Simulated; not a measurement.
**PtSe2 (P-3m1): all-electron equation of state, by script**

The task is an all-electron equation of state, for PtSe2 (P-3m1).

The COD entry's cell or inner coordinates are ideal or old and differ from later refinements, so a difference from it is no clean test against experiment.

All numbers are computed with the Python package of the program. Level of theory: DFT PBEsol, all-electron LAPW.

## 1. The structure

It takes space group P-3m1 (No. 164, trigonal). Conventional cell: a = 3.724 Å, b = 3.724 Å, c = 5.062 Å, α = 90.00°, β = 90.00°, γ = 120.00°. Pt (site symmetry -3m) is surrounded by 6 Se at 2.49 Å. Around Se (site symmetry 3m) lie 3 Pt at 2.49 Å.

The script holds or builds the structure itself.

## 2. Script

Input file ptse2.py:

```python
'''All-electron equation of state of PtSe2.'''

import dft as az
from ase.eos import EquationOfState
from ase.units import GPa
import numpy as np

VECTORS = np.array([
    [3.724, 0.0, 0.0],
    [-1.862, 3.225079, 0.0],
    [0.0, 0.0, 5.062],
])
SITES = [
    ('Pt', (0.0, 0.0, 0.0)),
    ('Se', (1 / 3, 2 / 3, 0.25)),
    ('Se', (2 / 3, 1 / 3, 0.75)),
]


def on_lattice(cell):
    crystal = az.Crystal(lattice=az.Lattice.of(cell))
    for symbol, position in SITES:
        crystal = crystal.atom(symbol, position)
    return crystal


def main() -> None:
    volumes, energies = [], []
    for scale in np.linspace(0.94, 1.06, 7):
        cell = VECTORS * scale ** (1 / 3)
        job = (
            on_lattice(cell).calculation()
            .occupations('methfessel_paxton', width=0.1)
            .functional(az.Functional.PBESOL)
            .kpoints(9, 9, 6)
            .pseudopotentials('all_electron', lapw=True)
        )
        r = job.run(threads=1, pin='off').report
        volumes.append(abs(np.linalg.det(cell)) / len(SITES))
        energies.append(r['free_energy_ev'] / len(SITES))
        print(f'{scale:.3f} {volumes[-1]:9.4f} A^3/atom {energies[-1]:16.5f} eV/atom  (estimated basis error {1000 * r["lapw_basis_errors"]["total_ev_per_atom"]:.2f} meV/atom)')
    v0, e0, bulk = EquationOfState(volumes, energies, eos='birchmurnaghan').fit()
    print(f'V0 = {v0:.4f} A^3/atom, B0 = {bulk / GPa:.1f} GPa')


if __name__ == '__main__':
    main()
```

## 3. The calls as engine input

The package turns the script's settings into the engine's input (first run):

```yaml
crystal:
  lattice:
    - [3.647978668856751, 0.0, 0.0]
    - [-1.8239893344283755, 3.1592425879102746, 0.0]
    - [0.0, 0.0, 4.958664882318173]
  atoms:
    - { symbol: Pt, position: [0.0, 0.0, 0.0] }
    - { symbol: Se, position: [0.3333333333333333, 0.6666666666666666, 0.25] }
    - { symbol: Se, position: [0.6666666666666666, 0.3333333333333333, 0.75] }
kpoints:
  mp_grid:
    grid: [9, 9, 6]
hamiltonian:
  xc: pbesol
  pseudopotentials:
    kind: all_electron
    lapw: {}
scf:
  occupations:
    method: methfessel_paxton
    width: 0.1
```

## 4. Running it

Command:

```
python ptse2.py
```

The log of the run:

```text
0.940   19.0493 A^3/atom    -210993.61146 eV/atom  (estimated basis error 0.11 meV/atom)
0.960   19.4546 A^3/atom    -210993.63703 eV/atom  (estimated basis error 0.11 meV/atom)
0.980   19.8599 A^3/atom    -210993.65385 eV/atom  (estimated basis error 0.11 meV/atom)
1.000   20.2652 A^3/atom    -210993.66286 eV/atom  (estimated basis error 0.11 meV/atom)
1.020   20.6705 A^3/atom    -210993.66492 eV/atom  (estimated basis error 0.11 meV/atom)
1.040   21.0758 A^3/atom    -210993.66078 eV/atom  (estimated basis error 0.11 meV/atom)
1.060   21.4811 A^3/atom    -210993.65112 eV/atom  (estimated basis error 0.12 meV/atom)
V0 = 20.5954 A^3/atom, B0 = 127.6 GPa
```

It took 6.5 min on 1 thread of Arm Neoverse V2, shared host; peak memory 0.9 GiB.

## 5. Inputs of later runs

The engine's inputs for some of the other runs:

Run 2, against run 1:

```diff
@@ -3,3 +3,3 @@
-    - [3.647978668856751, 0.0, 0.0]
-    - [-1.8239893344283755, 3.1592425879102746, 0.0]
-    - [0.0, 0.0, 4.958664882318173]
+    - [3.673669505922668, 0.0, 0.0]
+    - [-1.836834752961334, 3.181491508187855, 0.0]
+    - [0.0, 0.0, 4.993586208104336]
```

Run 3, against run 1:

```diff
@@ -3,3 +3,3 @@
-    - [3.647978668856751, 0.0, 0.0]
-    - [-1.8239893344283755, 3.1592425879102746, 0.0]
-    - [0.0, 0.0, 4.958664882318173]
+    - [3.699005958324397, 0.0, 0.0]
+    - [-1.8495029791621984, 3.2034335223058235, 0.0]
+    - [0.0, 0.0, 5.0280258219758585]
```

Run 5, against run 1:

```diff
@@ -3,3 +3,3 @@
-    - [3.647978668856751, 0.0, 0.0]
-    - [-1.8239893344283755, 3.1592425879102746, 0.0]
-    - [0.0, 0.0, 4.958664882318173]
+    - [3.748662970401861, 0.0, 0.0]
+    - [-1.8743314852009305, 3.24643776152542, 0.0]
+    - [0.0, 0.0, 5.095524155793292]
```

## 6. The runs side by side

From the records of these 7 runs:

```csv
run,volume (Å³/atom),energy from run 5 (meV/atom),SCF cycles,CPU time (s)
1,19.049,53.46,8,60
2,19.455,27.89,8,56
3,19.860,11.07,8,53
4,20.265,2.06,8,55
5,20.671,0.00,8,56
6,21.076,4.14,8,56
7,21.481,13.80,8,54
```

Energies are free energies F = E - TS of the smeared occupations. 

## 7. Outcome

```
                      quantity           value
                 runs compared               7
               range of energy  53.46 meV/atom
lowest point, volume (Å³/atom)          20.671
      equilibrium volume (fit)   20.60 Å³/atom
            bulk modulus (fit)         127 GPa
```

A third-order Birch-Murnaghan fit through the 7 points has its minimum at 20.60 Å³ an atom, 1.6 % above the typed cell, with a bulk modulus of 127 GPa and dB/dP = 4.9. From that minimum the energy rises by 53.6 meV an atom on the compressed side and 13.9 meV on the expanded side. Reading the output:
- All-electron totals depend on functional, relativistic treatment and basis; only differences at equal settings carry meaning.
- The run is spin-unpolarised.
- Shape and fractional positions are held along the curve, so the bulk modulus is an upper value where they are free to relax, by a factor of two or more in layered or hydrogen-bonded cells.
- The mesh is modest for a metal, so energies can be off by several to tens of meV an atom and pressures by half a GPa or more; differences at equal mesh fare better.
- Of the deposited cell: the entry's cell lengths or inner coordinates differ somewhat from later room-temperature determinations.
- Spin-orbit coupling, which matters for elements this heavy, is left out.
